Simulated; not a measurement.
# Sn3W: one candidate of a structure search, part 2 of 3

Aim: relax a trial structure of Sn3W and see where it ends.

DFT PBE, scalar-relativistic, plane waves, PAW. The steps go on from the part before.

## (3) Rough relaxation on the coarse mesh

Input file input.yaml:

```yaml
crystal:
  lattice:
    - [4.77574563, 0.0, 0.0]
    - [0.0, 4.77574563, 0.0]
    - [0.0, 0.0, 4.77574563]
  atoms:
    - { symbol: Sn, position: [0.0, 0.5, 0.5] }
    - { symbol: Sn, position: [0.5, 0.0, 0.5] }
    - { symbol: Sn, position: [0.5, 0.5, 0.0] }
    - { symbol: W, position: [0.0, 0.0, 0.0] }
basis:
  ecutwfc: 420
kpoints:
  mp_grid: { grid: [4, 4, 4] }
hamiltonian:
  xc: pbe
scf:
  occupations: { method: gaussian, width: 0.1 }
  lower_state_search: "off"
output:
  forces: true
  stress: true
  eigenvalues: true
relax:
  adjacent_minimum: "off"
  f_tol: 0.04
  max_steps: 70
  cell: { stress_tol: 0.4 }
```

Command:

```sh
$ dft run input.yaml --threads 1 --pin off --max-ram 2560MiB --backend cpu --events-out ev --progress --plain --runs-dir out
```

The program printed:

```text
Warning: RAYON_NUM_THREADS=1 ignored (pool sized by the plan → 1); use --threads N
Engine: dft, x86_64-unknown-linux-gnu
Pseudopotentials: kind: paw
Pseudopotential: Sn, paw, valence charge 14, recommended cutoff 420 eV (normal), Sn.paw
Pseudopotential: W, paw, valence charge 14, recommended cutoff 420 eV (normal), W.paw
Functional definition: PBE
  parameter kappa = 0.804
  parameter beta = 0.06672455060314922
  exchange = pbe_x(kappa = kappa, mu = beta*pi^2/3)
  correlation = pbe_c(beta = beta)
Crystal: 4 atoms, lattice volume = 108.924 Å³
Basis set: ecut = 420 eV, 2103 PW (Γ), exchange–correlation on 64×64×64 points (8 copies of the dense FFT grid, shifted against one another)
Bands: 34, of which v1, the nominal top of the filled ones, is band 28 counted from 1 (27 counted from 0)
Symmetry: 48 space group operations
Space group: Pm-3m (ITA 221), of the structure as read, at distance tolerance 4.8e-5 Å
k-points: 10 of 64
Non-local potential: Sn, projectors of the file, l = 0: 2, l = 1: 2, l = 2: 2, l = 3: 2
Non-local potential: W, projectors of the file, l = 0: 3, l = 1: 2, l = 2: 2, l = 3: 1
PAW form: soft (Blöchl's): semilocal exchange-correlation on the pseudo side does not see the compensation charge
PAW one-centre angular grid: Sn, 590 points (default); XC on 64 Gauss nodes
PAW one-centre angular grid: W, 590 points (default); XC on 64 Gauss nodes
Initial density: superposition of atomic densities (neutral atoms: chi_scale 0, normalization atom), corrected by the library's trained network
Initial wavefunctions: pseudopotential atomic-orbital guess
Functional: x = pbe(κ = 0.804, μ = 0.2195149727645171), c = pbe(β = 0.06672455060314922)
SCF iter   1: F=—  HF=-28453.046127 eV  |F-HF|=—  |Δ(HF+E_count)|=         —  Δρ=4.75e-3  dr2=1.32e-2  ethr=1.77e-3  ⟨swp⟩=7.0  Hψ=1399  notcnv=0
preconditioner: auto → Kerker (q_TF=auto, 2.442 Å⁻¹)  [metal: Δε(μ)=0.008 eV  Ē_g=16.374 eV  σ=0.100 eV  W_gap=0.04  n_scr=26 (ndim 8)  ℏωp=24.6 eV  f_vac=0.000  D(μ)=6.68/eV (n_scr^D=80)]
SCF iter   2: F=—  HF=-28453.045569 eV  |F-HF|=—  |Δ(HF+E_count)|=   5.57e-4  Δρ=2.82e-3  dr2=5.58e-3  ethr=2.36e-5  ⟨swp⟩=1.8  Hψ=460  notcnv=0
SCF iter   3: F=—  HF=-28453.044941 eV  |F-HF|=—  |Δ(HF+E_count)|=   6.28e-4  Δρ=3.55e-4  dr2=2.56e-4  ethr=9.97e-6  ⟨swp⟩=2.0  Hψ=376  notcnv=0
SCF iter   4: F=—  HF=-28453.044947 eV  |F-HF|=—  |Δ(HF+E_count)|=   5.29e-6  Δρ=9.97e-5  dr2=1.88e-5  ethr=4.57e-7  ⟨swp⟩=2.0  Hψ=383  notcnv=0
SCF iter   5: F=—  HF=-28453.044934 eV  |F-HF|=—  |Δ(HF+E_count)|=   1.26e-5  Δρ=3.57e-5  dr2=2.32e-6  ethr=3.36e-8  ⟨swp⟩=1.7  Hψ=361  notcnv=0
SCF iter   6: F=—  HF=-28453.044934 eV  |F-HF|=—  |Δ(HF+E_count)|=   2.70e-7  Δρ=1.17e-5  dr2=1.56e-7  ethr=4.14e-9  ⟨swp⟩=2.3  Hψ=564  notcnv=0
SCF iter   7: F=-28453.044934 eV  HF=-28453.044934 eV  |F-HF|=7.08e-9  |Δ(HF+E_count)|=   2.31e-8  Δρ=3.63e-6  dr2=2.06e-8  ethr=1.79e-10  ⟨swp⟩=6.8  Hψ=1313  notcnv=0
SCF 1 converged in 7 iterations: F = -28453.044934 eV  dr2 = 2.06e-8
relax step   1: F+E_penalty+E_count = -28453.04493421 eV  Δ(F+E_penalty+E_count) = +0.000e0 eV  max|allowed force component| = 4.053e-29 eV/Å  Δτ_max = 0.0000 Å  P = -10.699 GPa  Ω = 108.924 Å³  (7 SCF iters, dr2 threshold 1.00e-7 eV, accepted)
Crystal: 4 atoms, lattice volume = 93.758 Å³
Basis set: ecut = 420 eV, 1839 PW (Γ), exchange–correlation on 64×64×64 points (8 copies of the dense FFT grid, shifted against one another)
Initial density: handed on by an earlier stage of this run
Initial wavefunctions: those handed on with the density
iter 1 solved again at ethr=6.46e-5 eV; its pass at ethr=3.10e-3 eV (dr2=3.62e-2 eV) is discarded
SCF iter   1: F=—  HF=-28453.828323 eV  |F-HF|=—  |Δ(HF+E_count)|=         —  Δρ=6.68e-3  dr2=3.50e-2  ethr=6.46e-5  ⟨swp⟩=1.5  Hψ=1881  notcnv=0
preconditioner: auto → Resta (q_TF=auto, 2.504 Å⁻¹)  ε∞=3.5  [insulator: Δε(μ)=0.121 eV  Ē_g=16.833 eV  σ=0.100 eV  W_gap=0.59  n_scr=26 (ndim 8)  ℏωp=26.6 eV  f_vac=0.000  D(μ)=3.47/eV (n_scr^D=26)  ε∞_Penn≈3.5]
SCF iter   2: F=—  HF=-28453.825239 eV  |F-HF|=—  |Δ(HF+E_count)|=   3.08e-3  Δρ=3.49e-3  dr2=6.86e-3  ethr=6.26e-5  ⟨swp⟩=1.0  Hψ=340  notcnv=0
preconditioner: auto → Kerker (q_TF=auto, 2.504 Å⁻¹)  [metal: Δε(μ)=0.088 eV  Ē_g=16.872 eV  σ=0.100 eV  W_gap=0.44  n_scr=26 (ndim 8)  ℏωp=26.6 eV  f_vac=0.000  D(μ)=3.48/eV (n_scr^D=26)]
SCF iter   3: F=—  HF=-28453.824863 eV  |F-HF|=—  |Δ(HF+E_count)|=   3.75e-4  Δρ=5.81e-4  dr2=2.81e-4  ethr=1.22e-5  ⟨swp⟩=1.9  Hψ=362  notcnv=0
SCF iter   4: F=—  HF=-28453.824858 eV  |F-HF|=—  |Δ(HF+E_count)|=   5.37e-6  Δρ=1.17e-4  dr2=2.05e-5  ethr=5.01e-7  ⟨swp⟩=2.0  Hψ=424  notcnv=0
SCF iter   5: F=—  HF=-28453.824855 eV  |F-HF|=—  |Δ(HF+E_count)|=   2.86e-6  Δρ=3.12e-5  dr2=1.46e-6  ethr=3.66e-8  ⟨swp⟩=2.9  Hψ=590  notcnv=0
SCF iter   6: F=-28453.824855 eV  HF=-28453.824855 eV  |F-HF|=2.27e-8  |Δ(HF+E_count)|=   2.37e-7  Δρ=7.10e-6  dr2=7.25e-8  ethr=7.14e-10  ⟨swp⟩=6.5  Hψ=1413  notcnv=0
SCF 2 converged in 6 iterations: F = -28453.824855 eV  dr2 = 7.25e-8
relax step   2: F+E_penalty+E_count = -28453.82485477 eV  Δ(F+E_penalty+E_count) = -7.799e-1 eV  max|allowed force component| = 1.353e-29 eV/Å  Δτ_max = 0.0000 Å  P = -4.575 GPa  Ω = 93.758 Å³  energy of the carried Pulay correction = +3.323e-3 eV  (6 SCF iters, dr2 threshold 4.00e-7 eV, accepted)
Crystal: 4 atoms, lattice volume = 84.951 Å³
Basis set: ecut = 420 eV, 1647 PW (Γ), exchange–correlation on 64×64×64 points (8 copies of the dense FFT grid, shifted against one another)
iter 1 solved again at ethr=6.88e-5 eV; its pass at ethr=3.10e-3 eV (dr2=3.85e-2 eV) is discarded
SCF iter   1: F=—  HF=-28453.871020 eV  |F-HF|=—  |Δ(HF+E_count)|=         —  Δρ=4.46e-3  dr2=3.78e-2  ethr=6.88e-5  ⟨swp⟩=1.7  Hψ=1815  notcnv=0
preconditioner: auto → Kerker (q_TF=auto, 2.545 Å⁻¹)  [metal: Δε(μ)=0.051 eV  Ē_g=17.237 eV  σ=0.100 eV  W_gap=0.27  n_scr=26 (ndim 8)  ℏωp=27.9 eV  f_vac=0.000  D(μ)=3.22/eV (n_scr^D=26)]
SCF iter   2: F=—  HF=-28453.868199 eV  |F-HF|=—  |Δ(HF+E_count)|=   2.82e-3  Δρ=2.44e-3  dr2=1.10e-2  ethr=6.76e-5  ⟨swp⟩=1.0  Hψ=340  notcnv=0
SCF iter   3: F=—  HF=-28453.866946 eV  |F-HF|=—  |Δ(HF+E_count)|=   1.25e-3  Δρ=3.44e-4  dr2=1.65e-4  ethr=1.96e-5  ⟨swp⟩=1.6  Hψ=350  notcnv=0
SCF iter   4: F=—  HF=-28453.866933 eV  |F-HF|=—  |Δ(HF+E_count)|=   1.28e-5  Δρ=8.05e-5  dr2=7.05e-6  ethr=2.95e-7  ⟨swp⟩=2.8  Hψ=570  notcnv=0
SCF iter   5: F=—  HF=-28453.866931 eV  |F-HF|=—  |Δ(HF+E_count)|=   1.82e-6  Δρ=1.95e-5  dr2=4.40e-7  ethr=1.26e-8  ⟨swp⟩=2.6  Hψ=562  notcnv=0
SCF iter   6: F=-28453.866931 eV  HF=-28453.866931 eV  |F-HF|=3.78e-9  |Δ(HF+E_count)|=   5.20e-9  Δρ=4.55e-6  dr2=1.05e-8  ethr=7.14e-10  ⟨swp⟩=5.4  Hψ=1236  notcnv=0
SCF 3 converged in 6 iterations: F = -28453.866931 eV  dr2 = 1.05e-8
relax step   3: F+E_penalty+E_count = -28453.86693119 eV  Δ(F+E_penalty+E_count) = -4.208e-2 eV  max|allowed force component| = 8.119e-29 eV/Å  Δτ_max = 0.0000 Å  P = +4.005 GPa  Ω = 84.951 Å³  energy of the carried Pulay correction = +5.492e-3 eV  (6 SCF iters, dr2 threshold 4.00e-7 eV, accepted)
Crystal: 4 atoms, lattice volume = 88.846 Å³
Basis set: ecut = 420 eV, 1743 PW (Γ), exchange–correlation on 64×64×64 points (8 copies of the dense FFT grid, shifted against one another)
iter 1 solved again at ethr=2.15e-5 eV; its pass at ethr=3.10e-3 eV (dr2=1.21e-2 eV) is discarded
SCF iter   1: F=—  HF=-28453.908200 eV  |F-HF|=—  |Δ(HF+E_count)|=         —  Δρ=2.31e-3  dr2=1.19e-2  ethr=2.15e-5  ⟨swp⟩=1.9  Hψ=1801  notcnv=0
preconditioner: auto → Resta (q_TF=auto, 2.526 Å⁻¹)  ε∞=3.5  [insulator: Δε(μ)=0.136 eV  Ē_g=17.123 eV  σ=0.100 eV  W_gap=0.66  n_scr=26 (ndim 8)  ℏωp=27.3 eV  f_vac=0.000  D(μ)=2.70/eV (n_scr^D=18)  ε∞_Penn≈3.5]
SCF iter   2: F=—  HF=-28453.907056 eV  |F-HF|=—  |Δ(HF+E_count)|=   1.14e-3  Δρ=9.89e-4  dr2=1.75e-3  ethr=2.13e-5  ⟨swp⟩=1.2  Hψ=342  notcnv=0
SCF iter   3: F=—  HF=-28453.906892 eV  |F-HF|=—  |Δ(HF+E_count)|=   1.64e-4  Δρ=1.78e-4  dr2=2.32e-5  ethr=3.12e-6  ⟨swp⟩=1.8  Hψ=374  notcnv=0
SCF iter   4: F=—  HF=-28453.906890 eV  |F-HF|=—  |Δ(HF+E_count)|=   1.81e-6  Δρ=3.19e-5  dr2=6.33e-7  ethr=4.15e-8  ⟨swp⟩=2.7  Hψ=581  notcnv=0
iter 5 did not close the SCF: its close was put off for the readings that it lacked (scf_convergence_deferred on its scf_iter line)
SCF iter   5: F=-28453.906890 eV  HF=-28453.906890 eV  |F-HF|=2.05e-8  |Δ(HF+E_count)|=   1.07e-7  Δρ=7.19e-6  dr2=4.55e-8  ethr=1.13e-9  ⟨swp⟩=2.0  Hψ=559  notcnv=0
SCF iter   6: F=-28453.906890 eV  HF=-28453.906890 eV  |F-HF|=4.21e-9  |Δ(HF+E_count)|=   3.52e-9  Δρ=1.49e-6  dr2=5.22e-9  ethr=8.12e-11  ⟨swp⟩=2.9  Hψ=904  notcnv=0
SCF 4 converged in 6 iterations: F = -28453.906890 eV  dr2 = 5.22e-9
relax step   4: F+E_penalty+E_count = -28453.90688967 eV  Δ(F+E_penalty+E_count) = -3.996e-2 eV  max|allowed force component| = 2.445e-29 eV/Å  Δτ_max = 0.0000 Å  P = -0.445 GPa  Ω = 88.846 Å³  energy of the carried Pulay correction = +4.509e-3 eV  (6 SCF iters, dr2 threshold 4.00e-7 eV, accepted)
Crystal: 4 atoms, lattice volume = 88.412 Å³
iter 1 solved again at ethr=2.18e-7 eV; its pass at ethr=3.10e-3 eV (dr2=1.22e-4 eV) is discarded
SCF iter   1: F=—  HF=-28453.907627 eV  |F-HF|=—  |Δ(HF+E_count)|=         —  Δρ=2.29e-4  dr2=1.13e-4  ethr=2.18e-7  ⟨swp⟩=3.0  Hψ=1686  notcnv=0
preconditioner: auto → Kerker (q_TF=auto, 2.528 Å⁻¹)  [metal: Δε(μ)=0.096 eV  Ē_g=17.115 eV  σ=0.100 eV  W_gap=0.49  n_scr=26 (ndim 8)  ℏωp=27.4 eV  f_vac=0.000  D(μ)=2.92/eV (n_scr^D=18)]
SCF iter   2: F=—  HF=-28453.907611 eV  |F-HF|=—  |Δ(HF+E_count)|=   1.56e-5  Δρ=1.22e-4  dr2=3.11e-5  ethr=2.02e-7  ⟨swp⟩=1.0  Hψ=340  notcnv=0
SCF iter   3: F=—  HF=-28453.907608 eV  |F-HF|=—  |Δ(HF+E_count)|=   3.51e-6  Δρ=1.86e-5  dr2=4.65e-7  ethr=5.55e-8  ⟨swp⟩=1.5  Hψ=347  notcnv=0
iter 4 did not close the SCF: its close was put off for the readings that it lacked (scf_convergence_deferred on its scf_iter line)
SCF iter   4: F=-28453.907608 eV  HF=-28453.907608 eV  |F-HF|=1.77e-8  |Δ(HF+E_count)|=   8.09e-8  Δρ=5.34e-6  dr2=2.42e-8  ethr=8.31e-10  ⟨swp⟩=2.5  Hψ=588  notcnv=0
iter 5 did not close the SCF: its close was put off for the readings that it lacked (scf_convergence_deferred on its scf_iter line)
SCF iter   5: F=-28453.907608 eV  HF=-28453.907608 eV  |F-HF|=1.64e-10  |Δ(HF+E_count)|=   8.81e-9  Δρ=1.14e-6  dr2=1.10e-9  ethr=4.32e-11  ⟨swp⟩=2.9  Hψ=591  notcnv=0
SCF iter   6: F=-28453.907608 eV  HF=-28453.907608 eV  |F-HF|=1.09e-11  |Δ(HF+E_count)|=  2.04e-10  Δρ=2.16e-7  dr2=4.35e-11  ethr=1.96e-12  ⟨swp⟩=1.0  Hψ=727  notcnv=0
SCF 5 converged in 6 iterations: F = -28453.907608 eV  dr2 = 4.35e-11
relax step   5: F+E_penalty+E_count = -28453.90760789 eV  Δ(F+E_penalty+E_count) = -7.182e-4 eV  max|allowed force component| = 6.229e-30 eV/Å  Δτ_max = 0.0000 Å  P = -0.005 GPa  Ω = 88.412 Å³  energy of the carried Pulay correction = +4.616e-3 eV  (6 SCF iters, dr2 threshold 4.00e-7 eV, accepted)
Basis set: ecut = 420 eV, 1743 PW (Γ), exchange–correlation on 60×60×60 points (8 copies of the dense FFT grid, shifted against one another)
Initial wavefunctions: pseudopotential atomic-orbital guess (no wavefunctions were taken with the density)
iter 1 solved again at ethr=6.03e-8 eV; its pass at ethr=3.10e-3 eV (dr2=3.38e-5 eV) is discarded
SCF iter   1: F=—  HF=-28453.903444 eV  |F-HF|=—  |Δ(HF+E_count)|=         —  Δρ=2.44e-4  dr2=7.31e-6  ethr=6.03e-8  ⟨swp⟩=4.2  Hψ=2399  notcnv=0
preconditioner: auto → Resta (q_TF=auto, 2.528 Å⁻¹)  ε∞=3.6  [insulator: Δε(μ)=0.100 eV  Ē_g=17.117 eV  σ=0.100 eV  W_gap=0.51  n_scr=26 (ndim 8)  ℏωp=27.4 eV  f_vac=0.000  D(μ)=2.90/eV (n_scr^D=18)  ε∞_Penn≈3.6]
SCF iter   2: F=—  HF=-28453.903433 eV  |F-HF|=—  |Δ(HF+E_count)|=   1.15e-5  Δρ=1.24e-4  dr2=1.93e-6  ethr=1.31e-8  ⟨swp⟩=2.1  Hψ=517  notcnv=0
SCF iter   3: F=—  HF=-28453.903436 eV  |F-HF|=—  |Δ(HF+E_count)|=   3.19e-6  Δρ=2.03e-5  dr2=6.37e-8  ethr=3.45e-9  ⟨swp⟩=2.0  Hψ=622  notcnv=0
iter 4 did not close the SCF: its close was put off for the readings that it lacked (scf_convergence_deferred on its scf_iter line)
SCF iter   4: F=-28453.903436 eV  HF=-28453.903436 eV  |F-HF|=4.73e-10  |Δ(HF+E_count)|=   1.05e-7  Δρ=2.24e-6  dr2=2.26e-9  ethr=1.14e-10  ⟨swp⟩=2.3  Hψ=487  notcnv=0
iter 5 did not close the SCF: its close was put off for the readings that it lacked (scf_convergence_deferred on its scf_iter line)
SCF iter   5: F=-28453.903436 eV  HF=-28453.903436 eV  |F-HF|=3.64e-12  |Δ(HF+E_count)|=  2.15e-10  Δρ=3.67e-7  dr2=7.05e-11  ethr=4.04e-12  ⟨swp⟩=1.7  Hψ=398  notcnv=0
SCF iter   6: F=-28453.903436 eV  HF=-28453.903436 eV  |F-HF|=7.28e-12  |Δ(HF+E_count)|=    0.00e0  Δρ=5.17e-8  dr2=1.85e-12  ethr=1.00e-12  ⟨swp⟩=2.5  Hψ=1007  notcnv=0
SCF 6 converged in 6 iterations: F = -28453.903436 eV  dr2 = 1.85e-12
relax step   6: F+E_penalty+E_count = -28453.90343595 eV  Δ(F+E_penalty+E_count) = +4.172e-3 eV  max|allowed force component| = 1.058e-29 eV/Å  Δτ_max = 0.0000 Å  P = -0.021 GPa  Ω = 88.412 Å³  stress off target by 2.10e-2 GPa  SCF on the basis re-selected at this cell (its energy is not comparable with the rows above)  (6 SCF iters)
basis re-selected at this cell: Δ(F+E_penalty+E_count) = +4.172e-3 eV, ΔP = -0.016 GPa vs the last step (what re-selecting the basis moved, of the pressure what is left beyond the Pulay correction that the steps carried, after the strain that the cell walked since its last selection, with what the two solves' SCF thresholds leave and, on support functions, any second-order correction that the steps lacked; it is no measure of the basis error at this ecutwfc). The dense FFT grid was sized anew with the basis: this SCF ran on 30×30×30 points, the steps before it on 32×32×32, so part of this shift can come from that change (see relax.cell in the input reference). This SCF's stress stands 2.10e-2 GPa from its target on what of the cell is left free (relax.cell.stress_tol is 4.00e-1 GPa) and its largest allowed force component is 1.06e-29 eV/Å (relax.f_tol is 4.00e-2 eV/Å): within both
SCF converged after 6 iterations
Free energy (F): -28453.903436 eV
Harris-Foulkes:  -28453.903436 eV  (|F-HF|=7.28e-12)
Internal energy: -28453.888924 eV  (E = F + TS)
E sigma→0 (E₀):  -28453.896180 eV
Entropy (-TS):   -0.014512 eV (-3.628 meV/atom)
Fermi energy:    14.525682 eV
--- Per-component energies (eV) ---
  E_band       = -287.978993
  E_kinetic    = 1008.285459
  E_local      = -2863.003413  (includes V_loc(G=0)·N_el)
  E_nonlocal   = -92.032666
  E_hartree    = 1690.081812
  E_xc         = -1412.038716
  E_vxc        = -524.125756  (∫ρ·V_xc dr)
  E_paw        = -20975.846603  (= ΣΔE_a)
  E_vpaw       = -1197.266100  (= ΣTr[D̂ρ^β])
  E_aug_tail   = -0.000068  (compensation charges beyond the density's cutoff)
  E_ewald      = -5809.334728
  E_smearing   = -0.014512  (= −TS)
  E_closure    = -0.000000  (closes the sum)
  Σ components = -28453.903436   (vs F -28453.903436, Δ=0.00e0)
--- Forces (eV/Å), atoms counted from 1 ---
  atom   1  Sn    -0.00000000    -0.00000000     0.00000000
  atom   2  Sn    -0.00000000     0.00000000     0.00000000
  atom   3  Sn    -0.00000000     0.00000000     0.00000000
  atom   4  W      0.00000000     0.00000000    -0.00000000
  max |Σ_I F_I| component: 2.50e-29 eV/Å
--- Stress (GPa, compression-positive) ---
       -0.020953      -0.000000       0.000000
       -0.000000      -0.020953       0.000000
        0.000000       0.000000      -0.020953
  P = ⅓ Tr σ = -0.0210 GPa (-0.210 kbar)
--- Band table (eV; the first three rows and the last of 10) ---
  k-point 0: bands = ["-59.6023", "-23.8188", "-23.8188", "-23.8188", "-7.3291", "-7.3291", "-7.3291", "-7.3275", "-7.1262", "-7.1262", "-7.0401", "-7.0401", "-7.0197", "-7.0197", "-7.0197", "-6.9045", "-6.9045", "-6.9045", "-6.8742", "2.5669", "9.3932", "9.3932", "10.9458", "10.9458", "10.9458", "14.0371", "14.0371", "14.0371", "14.4154", "15.3981", "15.3981", "17.0967", "17.0967", "17.0967"]
  k-point 1: bands = ["-59.6023", "-23.8210", "-23.8189", "-23.8189", "-7.3222", "-7.2886", "-7.2714", "-7.2714", "-7.1211", "-7.0930", "-7.0707", "-7.0390", "-7.0265", "-7.0206", "-7.0206", "-6.9671", "-6.9671", "-6.9045", "-6.9031", "3.0751", "7.1525", "9.7991", "11.0650", "11.0650", "12.2617", "13.3936", "13.8678", "13.8678", "14.0617", "15.2133", "17.0893", "17.1399", "17.1399", "17.2409"]
  k-point 2: bands = ["-59.6023", "-23.8232", "-23.8189", "-23.8189", "-7.3149", "-7.2300", "-7.1366", "-7.1366", "-7.1276", "-7.1183", "-7.1183", "-7.1094", "-7.0410", "-7.0394", "-7.0336", "-7.0099", "-7.0099", "-6.9491", "-6.9045", "4.2346", "5.1049", "10.6530", "11.1473", "11.1473", "11.7263", "13.5610", "14.0610", "14.0610", "14.0870", "15.1203", "15.3959", "16.0646", "16.0646", "19.3826"]
  k-point 9: bands = ["-59.6023", "-23.8219", "-23.8219", "-23.8219", "-7.2420", "-7.2420", "-7.2420", "-7.1768", "-7.1768", "-7.1768", "-7.1544", "-7.0678", "-7.0678", "-7.0678", "-6.9792", "-6.9792", "-6.9013", "-6.9013", "-6.9013", "7.0984", "7.0984", "7.0984", "8.7127", "10.1660", "10.1660", "10.1660", "12.9464", "14.7381", "14.7381", "15.7701", "15.7701", "15.7701", "21.6981", "21.6981"]
--- Relaxed structure (5 steps of the walk, 5 accepted, 1 SCFs on fresh bases) ---
  F+E_penalty+E_count = -28453.90343595 eV   max|allowed force component| = 1.058e-29 eV/Å   (the final SCF, on the basis selected at the relaxed cell)
  cell:  # Å, volume = 88.4124 Å³
    - [4.454897759810834, 1.287965650308964e-33, -8.9876730738071e-34]
    - [1.0311749910573324e-33, 4.454897759810834, -2.5679065925163143e-34]
    - [-1.4123486258839727e-33, -2.5679065925163143e-34, 4.454897759810834]
  atoms:
    - { symbol: Sn, position: [6.301142839784337e-35, 0.5, 0.5] }
    - { symbol: Sn, position: [0.5, -7.561371407908893e-36, 0.5] }
    - { symbol: Sn, position: [0.5, 0.5, 4.200761893152809e-36] }
    - { symbol: W, position: [5.292959985415729e-35, -5.881066650404624e-36, -2.5204571358861818e-36] }
```

Wall time 26 s (1 thread of Intel Xeon at 2.50GHz (Skylake/Cascade Lake), shared host); peak memory 0.4 GiB.

Step by step:

| step | energy from step 1 (eV/cell) | largest force component (eV/Å) | pressure (GPa) | volume (Å³) |
| --- | --- | --- | --- | --- |
| 1 | 0.0000 | 0.0000 | -10.70 | 108.92 |
| 2 | -0.7799 | 0.0000 | -4.58 | 93.76 |
| 3 | -0.8220 | 0.0000 | 4.00 | 84.95 |
| 4 | -0.8620 | 0.0000 | -0.44 | 88.85 |
| 5 | -0.8627 | 0.0000 | 0.00 | 88.41 |
| 6 | -0.8585 | 0.0000 | -0.02 | 88.41 |

Step 1 is the start. Step 6 repeats the geometry before it on a plane-wave basis chosen anew for that cell, so its energy need not be comparable with the rows above.

|  | before | after | change |
| --- | --- | --- | --- |
| a (Å) | 4.776 | 4.455 | -6.7 % |
| b (Å) | 4.776 | 4.455 | -6.7 % |
| c (Å) | 4.776 | 4.455 | -6.7 % |
| volume (Å³/atom) | 27.23 | 22.10 | -18.8 % |
| shortest distance (Å) | 3.377 | 3.150 | -6.7 % |
| space group (0.01 Å) | Pm-3m | Pm-3m | same |

Forces and stress were held to the start's 48 operations: a distortion of lower symmetry was not tested.

(Continued in part 3 of 3.)
